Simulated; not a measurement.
# La3In (antiAuCu3): from the first guess to the electronic structure

What volume does La3In (antiAuCu3) take, and is it a metal or an insulator at this level? The pressure is brought towards zero step by step, and the electronic structure follows.

Program: an electronic-structure code. Level of theory: DFT r²SCAN, scalar-relativistic, plane waves, PAW (the target; the first runs use scalar-relativistic PBE). These are calculated values, not measurements.

2 further runs of the same task are left out: 2 that didn't finish. Runs told in other sessions of the task aren't counted.

**The experiment to reproduce.**

From “Interstitial anionic electrons involved superconductivity and T-linear resistivity behavior in electride La3In”, 2024, arxiv:2410.10443, for a powder of La3In: lattice constant a 5.0785 ± 0.0003 Å.

How close the calculation comes is told below.

**1. The system as given**

Symmetry: Pm-3m, No. 221, cubic system. The conventional cell has a = 5.102 Å, b = 5.102 Å, c = 5.102 Å, α = 90.00°, β = 90.00°, γ = 90.00°. La (site symmetry 4/mmm) is surrounded by 8 La at 3.61 Å and 4 In at 3.61 Å. Around In (site symmetry m-3m) lie 12 La at 3.61 Å.

As a file:

```
La In
1.0
     5.10230    0.00000    0.00000
     0.00000    5.10230    0.00000
     0.00000    0.00000    5.10230
La In
3 1
Direct
  0.00000 0.50000 0.50000
  0.50000 0.50000 0.00000
  0.50000 0.00000 0.50000
  0.00000 0.00000 0.00000
```

**2. The first run (PBE, 4×4×4 mesh)**

File input.yaml:

```yaml
crystal:
  lattice:
    - [5.1022974655, 0.0, 0.0]
    - [0.0, 5.1022974655, 0.0]
    - [0.0, 0.0, 5.1022974655]
  atoms:
    - { symbol: La, position: [0.0, 0.5, 0.5] }
    - { symbol: La, position: [0.5, 0.5, 0.0] }
    - { symbol: La, position: [0.5, 0.0, 0.5] }
    - { symbol: In, position: [0.0, 0.0, 0.0] }
basis:
  ecutwfc: 420
  ecutrho_ratio: 4
kpoints:
  mp_grid: { grid: [4, 4, 4] }
hamiltonian:
  xc: pbe
scf:
  occupations: { method: gaussian, width: 0.05 }
output:
  forces: true
  stress: true
  eigenvalues: true
```

The run is started by

```sh
dft run input.yaml --threads 4 --pin off --max-ram 7168MiB --backend cpu --events-out ev --progress --plain --runs-dir out
```

Log, shortened:

```text
Warning: RAYON_NUM_THREADS=4 ignored (pool sized by the plan → 4); use --threads N
[...]
Pseudopotentials: kind: paw
Pseudopotential: La, paw, valence charge 11, recommended cutoff 420 eV (normal), La.paw
Pseudopotential: In, paw, valence charge 13, recommended cutoff 420 eV (normal), In.paw
Functional definition: PBE
[...]
Crystal: 4 atoms, lattice volume = 132.830 Å³
Basis set: ecut = 420 eV, 2553 PW (Γ), exchange–correlation on 72×72×72 points (8 copies of the dense FFT grid, shifted against one another)
Bands: 28, of which v1, the nominal top of the filled ones, is band 23 counted from 1 (22 counted from 0)
Symmetry: 48 space group operations
Space group: Pm-3m (ITA 221), of the structure as read, at distance tolerance 5.1e-5 Å
k-points: 10 of 64
[...]
SCF iter   1: F=—  HF=-24349.288852 eV  |F-HF|=—  |Δ(HF+E_count)|=         —  Δρ=3.59e-3  dr2=2.95e-2  ethr=1.77e-3  ⟨swp⟩=5.8  Hψ=1285  notcnv=0
[...]
SCF iter   7: F=-24349.281604 eV  HF=-24349.281604 eV  |F-HF|=3.06e-9  |Δ(HF+E_count)|=  4.22e-10  Δρ=2.03e-6  dr2=9.25e-9  ethr=2.17e-10  ⟨swp⟩=9.2  Hψ=1243  notcnv=0
[...]
SCF converged after 7 iterations
Free energy (F): -24349.281604 eV
[...]
E sigma→0 (E₀):  -24349.272402 eV
Entropy (-TS):   -0.018404 eV (-4.601 meV/atom)
Fermi energy:    11.174908 eV
[...]
--- Forces (eV/Å), atoms counted from 1 ---
  atom   1  La     0.00000000    -0.00000000    -0.00000000
  atom   2  La     0.00000000     0.00000000    -0.00000000
  atom   3  La    -0.00000000    -0.00000000    -0.00000000
  atom   4  In    -0.00000000     0.00000000    -0.00000000
[...]
--- Stress (GPa, compression-positive) ---
       -0.635144       0.000000       0.000000
       -0.000000      -0.635144       0.000000
        0.000000       0.000000      -0.635144
  P = ⅓ Tr σ = -0.6351 GPa (-6.351 kbar)
--- Band table (eV; the first three rows and the last of 10) ---
[...]
```

Run time: 0.78 s. Hardware: 4 threads of Arm Neoverse V2, shared host; peak memory 0.46 GiB.

Read off: volume 33.208 Å³/atom, pressure -0.64 GPa, metallic.

**3. Stepping to 33.067 Å³/atom (PBE, 4×4×4 mesh)**

Changes to input.yaml since step 2:

```diff
@@ -2,5 +2,5 @@
   lattice:
-    - [5.1022974655, 0.0, 0.0]
-    - [0.0, 5.1022974655, 0.0]
-    - [0.0, 0.0, 5.1022974655]
+    - [5.0950857313, 0.0, 0.0]
+    - [0.0, 5.0950857313, 0.0]
+    - [0.0, 0.0, 5.0950857313]
   atoms:
```

The run is started by

```sh
dft run input.yaml --threads 4 --pin off --max-ram 7168MiB --backend cpu --events-out ev --progress --plain --runs-dir out
```

Log, shortened:

```text
Warning: RAYON_NUM_THREADS=4 ignored (pool sized by the plan → 4); use --threads N
[...]
[... 4 set-up lines as earlier in the session ...]
[...]
Crystal: 4 atoms, lattice volume = 132.268 Å³
Basis set: ecut = 420 eV, 2553 PW (Γ), exchange–correlation on 72×72×72 points (8 copies of the dense FFT grid, shifted against one another)
Bands: 28, of which v1, the nominal top of the filled ones, is band 23 counted from 1 (22 counted from 0)
[... 2 set-up lines as earlier in the session ...]
k-points: 10 of 64
[...]
SCF iter   1: F=—  HF=-24349.289516 eV  |F-HF|=—  |Δ(HF+E_count)|=         —  Δρ=3.61e-3  dr2=2.99e-2  ethr=1.77e-3  ⟨swp⟩=5.8  Hψ=1305  notcnv=0
[...]
SCF iter   6: F=-24349.283533 eV  HF=-24349.283533 eV  |F-HF|=2.12e-8  |Δ(HF+E_count)|=   4.13e-8  Δρ=7.62e-6  dr2=8.86e-8  ethr=2.17e-10  ⟨swp⟩=8.6  Hψ=1531  notcnv=0
[...]
SCF converged after 6 iterations
Free energy (F): -24349.283533 eV
[...]
E sigma→0 (E₀):  -24349.274381 eV
Entropy (-TS):   -0.018305 eV (-4.576 meV/atom)
Fermi energy:    11.229521 eV
[...]
--- Forces (eV/Å), atoms counted from 1 ---
  atom   1  La     0.00000000    -0.00000000    -0.00000000
  atom   2  La     0.00000000     0.00000000     0.00000000
  atom   3  La     0.00000000    -0.00000000    -0.00000000
  atom   4  In    -0.00000000    -0.00000000     0.00000000
[...]
--- Stress (GPa, compression-positive) ---
       -0.475877       0.000000       0.000000
        0.000000      -0.475877       0.000000
        0.000000       0.000000      -0.475877
  P = ⅓ Tr σ = -0.4759 GPa (-4.759 kbar)
--- Band table (eV; the first three rows and the last of 10) ---
[...]
```

It took 0.78 s on 4 threads of Arm Neoverse V2, shared host; peak memory 0.46 GiB.

Result: volume 33.067 Å³/atom, pressure -0.48 GPa, no gap.

**4. Next volume: 32.665 Å³/atom (PBE, 4×4×4 mesh)**

Changes to input.yaml since step 3:

```diff
@@ -2,5 +2,5 @@
   lattice:
-    - [5.0950857313, 0.0, 0.0]
-    - [0.0, 5.0950857313, 0.0]
-    - [0.0, 0.0, 5.0950857313]
+    - [5.074380245, 0.0, 0.0]
+    - [0.0, 5.074380245, 0.0]
+    - [0.0, 0.0, 5.074380245]
   atoms:
```

The run is started by

```sh
dft run input.yaml --threads 4 --pin off --max-ram 7168MiB --backend cpu --events-out ev --progress --plain --runs-dir out
```

Log, shortened:

```text
Warning: RAYON_NUM_THREADS=4 ignored (pool sized by the plan → 4); use --threads N
[...]
[... 4 set-up lines as earlier in the session ...]
[...]
Crystal: 4 atoms, lattice volume = 130.662 Å³
Basis set: ecut = 420 eV, 2517 PW (Γ), exchange–correlation on 72×72×72 points (8 copies of the dense FFT grid, shifted against one another)
Bands: 28, of which v1, the nominal top of the filled ones, is band 23 counted from 1 (22 counted from 0)
[... 2 set-up lines as earlier in the session ...]
k-points: 10 of 64
[...]
SCF iter   1: F=—  HF=-24349.292742 eV  |F-HF|=—  |Δ(HF+E_count)|=         —  Δρ=3.66e-3  dr2=3.07e-2  ethr=1.77e-3  ⟨swp⟩=5.8  Hψ=1314  notcnv=0
[...]
SCF iter   7: F=-24349.285971 eV  HF=-24349.285971 eV  |F-HF|=2.38e-9  |Δ(HF+E_count)|=   6.04e-9  Δρ=1.83e-6  dr2=7.41e-9  ethr=2.17e-10  ⟨swp⟩=9.1  Hψ=1298  notcnv=0
[...]
SCF converged after 7 iterations
Free energy (F): -24349.285971 eV
[...]
E sigma→0 (E₀):  -24349.276990 eV
Entropy (-TS):   -0.017961 eV (-4.490 meV/atom)
Fermi energy:    11.387950 eV
[...]
--- Forces (eV/Å), atoms counted from 1 ---
  atom   1  La     0.00000000     0.00000000     0.00000000
  atom   2  La     0.00000000     0.00000000     0.00000000
  atom   3  La    -0.00000000    -0.00000000     0.00000000
  atom   4  In    -0.00000000     0.00000000     0.00000000
[...]
--- Stress (GPa, compression-positive) ---
       -0.003349      -0.000000       0.000000
        0.000000      -0.003349       0.000000
        0.000000       0.000000      -0.003349
  P = ⅓ Tr σ = -0.0033 GPa (-0.033 kbar)
--- Band table (eV; the first three rows and the last of 10) ---
[...]
```

It took 0.79 s on 4 threads of Arm Neoverse V2, shared host; peak memory 0.46 GiB.

In short: volume 32.665 Å³/atom, pressure 0.00 GPa, metallic.

**5. First run at r²SCAN**

Changes to input.yaml since step 4:

```diff
@@ -11,8 +11,8 @@
 basis:
-  ecutwfc: 420
+  ecutwfc: 500
   ecutrho_ratio: 4
 kpoints:
-  mp_grid: { grid: [4, 4, 4] }
+  mp_grid: { grid: [8, 8, 8] }
 hamiltonian:
-  xc: pbe
+  xc: r2scan
 scf:
```

The run is started by

```sh
dft run input.yaml --threads 4 --pin off --max-ram 7168MiB --backend cpu --events-out ev --progress --plain --runs-dir out
```

Log, shortened:

```text
Warning: RAYON_NUM_THREADS=4 ignored (pool sized by the plan → 4); use --threads N
[...]
[... 1 set-up line as earlier in the session ...]
Pseudopotential: La, paw, valence charge 11, recommended cutoff 500 eV (meta_gga), La.paw
Pseudopotential: In, paw, valence charge 13, recommended cutoff 500 eV (meta_gga), In.paw
Functional definition: r2SCAN
[...]
Crystal: 4 atoms, lattice volume = 130.662 Å³
Basis set: ecut = 500 eV, 3287 PW (Γ), exchange–correlation on 160×160×160 points (64 copies of the dense FFT grid, shifted against one another)
Bands: 28, of which v1, the nominal top of the filled ones, is band 23 counted from 1 (22 counted from 0)
[... 2 set-up lines as earlier in the session ...]
k-points: 35 of 512
[...]
SCF iter   1: F=—  HF=-24407.199332 eV  |F-HF|=—  |Δ(HF+E_count)|=         —  Δρ=9.01e-3  dr2=1.47e-1  dr2_τ=1.48e-2  ethr=1.77e-3  ⟨swp⟩=5.7  Hψ=4919  notcnv=0
[...]
SCF iter   8: F=-24407.388093 eV  HF=-24407.388093 eV  |F-HF|=3.57e-10  |Δ(HF+E_count)|=   6.64e-8  Δρ=2.66e-6  dr2=1.58e-8  dr2_τ=3.54e-10  ethr=2.17e-10  ⟨swp⟩=8.1  Hψ=5573  notcnv=0
[...]
SCF converged after 8 iterations
Free energy (F): -24407.388093 eV
[...]
E sigma→0 (E₀):  -24407.384083 eV
Entropy (-TS):   -0.008020 eV (-2.005 meV/atom)
Fermi energy:    11.515763 eV
[...]
--- Forces (eV/Å), atoms counted from 1 ---
  atom   1  La     0.00000000     0.00000000     0.00000000
  atom   2  La     0.00000000    -0.00000000     0.00000000
  atom   3  La     0.00000000    -0.00000000     0.00000000
  atom   4  In    -0.00000000     0.00000000    -0.00000000
[...]
--- Stress (GPa, compression-positive) ---
       -0.019766      -0.000000       0.000000
        0.000000      -0.019766       0.000000
        0.000000       0.000000      -0.019766
  P = ⅓ Tr σ = -0.0198 GPa (-0.198 kbar)
--- Band table (eV; the first three rows and the last of 35) ---
[...]
```

Wall time 5.3 s (4 threads of Arm Neoverse V2, shared host); peak memory 0.78 GiB.

Result: volume 32.665 Å³/atom, pressure -0.02 GPa, metallic.

**6. Volume 32.535 Å³/atom**

Changes to input.yaml since step 5:

```diff
@@ -2,5 +2,5 @@
   lattice:
-    - [5.074380245, 0.0, 0.0]
-    - [0.0, 5.074380245, 0.0]
-    - [0.0, 0.0, 5.074380245]
+    - [5.0676053635, 0.0, 0.0]
+    - [0.0, 5.0676053635, 0.0]
+    - [0.0, 0.0, 5.0676053635]
   atoms:
```

The run is started by

```sh
dft run input.yaml --threads 4 --pin off --max-ram 7168MiB --backend cpu --events-out ev --progress --plain --runs-dir out
```

Log, shortened:

```text
Warning: RAYON_NUM_THREADS=4 ignored (pool sized by the plan → 4); use --threads N
[...]
[... 4 set-up lines as earlier in the session ...]
[...]
Crystal: 4 atoms, lattice volume = 130.139 Å³
Basis set: ecut = 500 eV, 3287 PW (Γ), exchange–correlation on 160×160×160 points (64 copies of the dense FFT grid, shifted against one another)
Bands: 28, of which v1, the nominal top of the filled ones, is band 23 counted from 1 (22 counted from 0)
[... 2 set-up lines as earlier in the session ...]
k-points: 35 of 512
[...]
SCF iter   1: F=—  HF=-24407.197464 eV  |F-HF|=—  |Δ(HF+E_count)|=         —  Δρ=9.04e-3  dr2=1.47e-1  dr2_τ=1.50e-2  ethr=1.77e-3  ⟨swp⟩=5.7  Hψ=4911  notcnv=0
[...]
SCF iter   8: F=-24407.387894 eV  HF=-24407.387894 eV  |F-HF|=9.82e-11  |Δ(HF+E_count)|=   6.65e-8  Δρ=2.47e-6  dr2=1.35e-8  dr2_τ=2.98e-10  ethr=2.17e-10  ⟨swp⟩=8.0  Hψ=5484  notcnv=0
[...]
SCF converged after 8 iterations
Free energy (F): -24407.387894 eV
[...]
E sigma→0 (E₀):  -24407.383987 eV
Entropy (-TS):   -0.007813 eV (-1.953 meV/atom)
Fermi energy:    11.569832 eV
[...]
--- Forces (eV/Å), atoms counted from 1 ---
  atom   1  La     0.00000000    -0.00000000    -0.00000000
  atom   2  La     0.00000000     0.00000000     0.00000000
  atom   3  La    -0.00000000    -0.00000000     0.00000000
  atom   4  In     0.00000000     0.00000000     0.00000000
[...]
--- Stress (GPa, compression-positive) ---
        0.136503       0.000000       0.000000
       -0.000000       0.136503      -0.000000
        0.000000      -0.000000       0.136503
  P = ⅓ Tr σ = 0.1365 GPa (1.365 kbar)
--- Band table (eV; the first three rows and the last of 35) ---
[...]
```

Wall time 5.3 s (4 threads of Arm Neoverse V2, shared host); peak memory 0.77 GiB.

Result: volume 32.535 Å³/atom, pressure 0.14 GPa, no gap.

**7. Stepping to 32.649 Å³/atom**

Changes to input.yaml since step 6:

```diff
@@ -2,5 +2,5 @@
   lattice:
-    - [5.0676053635, 0.0, 0.0]
-    - [0.0, 5.0676053635, 0.0]
-    - [0.0, 0.0, 5.0676053635]
+    - [5.0735160223, 0.0, 0.0]
+    - [0.0, 5.0735160223, 0.0]
+    - [0.0, 0.0, 5.0735160223]
   atoms:
```

The run is started by

```sh
dft run input.yaml --threads 4 --pin off --max-ram 7168MiB --backend cpu --events-out ev --progress --plain --runs-dir out
```

Log, shortened:

```text
Warning: RAYON_NUM_THREADS=4 ignored (pool sized by the plan → 4); use --threads N
[...]
[... 4 set-up lines as earlier in the session ...]
[...]
Crystal: 4 atoms, lattice volume = 130.595 Å³
Basis set: ecut = 500 eV, 3287 PW (Γ), exchange–correlation on 160×160×160 points (64 copies of the dense FFT grid, shifted against one another)
Bands: 28, of which v1, the nominal top of the filled ones, is band 23 counted from 1 (22 counted from 0)
[... 2 set-up lines as earlier in the session ...]
k-points: 35 of 512
[...]
SCF iter   1: F=—  HF=-24407.199104 eV  |F-HF|=—  |Δ(HF+E_count)|=         —  Δρ=9.01e-3  dr2=1.47e-1  dr2_τ=1.48e-2  ethr=1.77e-3  ⟨swp⟩=5.7  Hψ=4934  notcnv=0
[...]
SCF iter   8: F=-24407.388092 eV  HF=-24407.388092 eV  |F-HF|=3.64e-12  |Δ(HF+E_count)|=   6.68e-8  Δρ=2.41e-6  dr2=1.27e-8  dr2_τ=3.05e-10  ethr=2.17e-10  ⟨swp⟩=8.0  Hψ=5555  notcnv=0
[...]
SCF converged after 8 iterations
Free energy (F): -24407.388092 eV
[...]
E sigma→0 (E₀):  -24407.384095 eV
Entropy (-TS):   -0.007994 eV (-1.999 meV/atom)
Fermi energy:    11.522646 eV
[...]
--- Forces (eV/Å), atoms counted from 1 ---
  atom   1  La     0.00000000     0.00000000     0.00000000
  atom   2  La     0.00000000     0.00000000     0.00000000
  atom   3  La    -0.00000000    -0.00000000     0.00000000
  atom   4  In    -0.00000000     0.00000000     0.00000000
[...]
--- Stress (GPa, compression-positive) ---
        0.000028       0.000000       0.000000
        0.000000       0.000028      -0.000000
        0.000000      -0.000000       0.000028
  P = ⅓ Tr σ = 0.0000 GPa (0.000 kbar)
--- Band table (eV; the first three rows and the last of 35) ---
[...]
```

It took 5.3 s on 4 threads of Arm Neoverse V2, shared host; peak memory 0.77 GiB.

This gives: volume 32.649 Å³/atom, pressure 0.00 GPa, metallic.

**8. The way to zero pressure**

```csv
step,level,mesh,relaxed,volume (Å³/atom),pressure (GPa)
2,PBE,4×4×4,nothing,33.208,-0.64
3,PBE,4×4×4,nothing,33.067,-0.48
4,PBE,4×4×4,nothing,32.665,0.00
5,r²SCAN,8×8×8,nothing,32.665,-0.02
6,r²SCAN,8×8×8,nothing,32.535,0.14
7,r²SCAN,8×8×8,nothing,32.649,0.00
```

The cell before and after:

| cell as typed | before | after | change |
| --- | --- | --- | --- |
| a (Å) | 5.102 | 5.074 | -0.6 % |
| b (Å) | 5.102 | 5.074 | -0.6 % |
| c (Å) | 5.102 | 5.074 | -0.6 % |
| volume (Å³/atom) | 33.208 | 32.649 | -1.7 % |
| shortest distance (Å) | 3.608 | 3.588 | -0.6 % |
| space group | Pm-3m | Pm-3m | same |

[end of part 1 of 2]
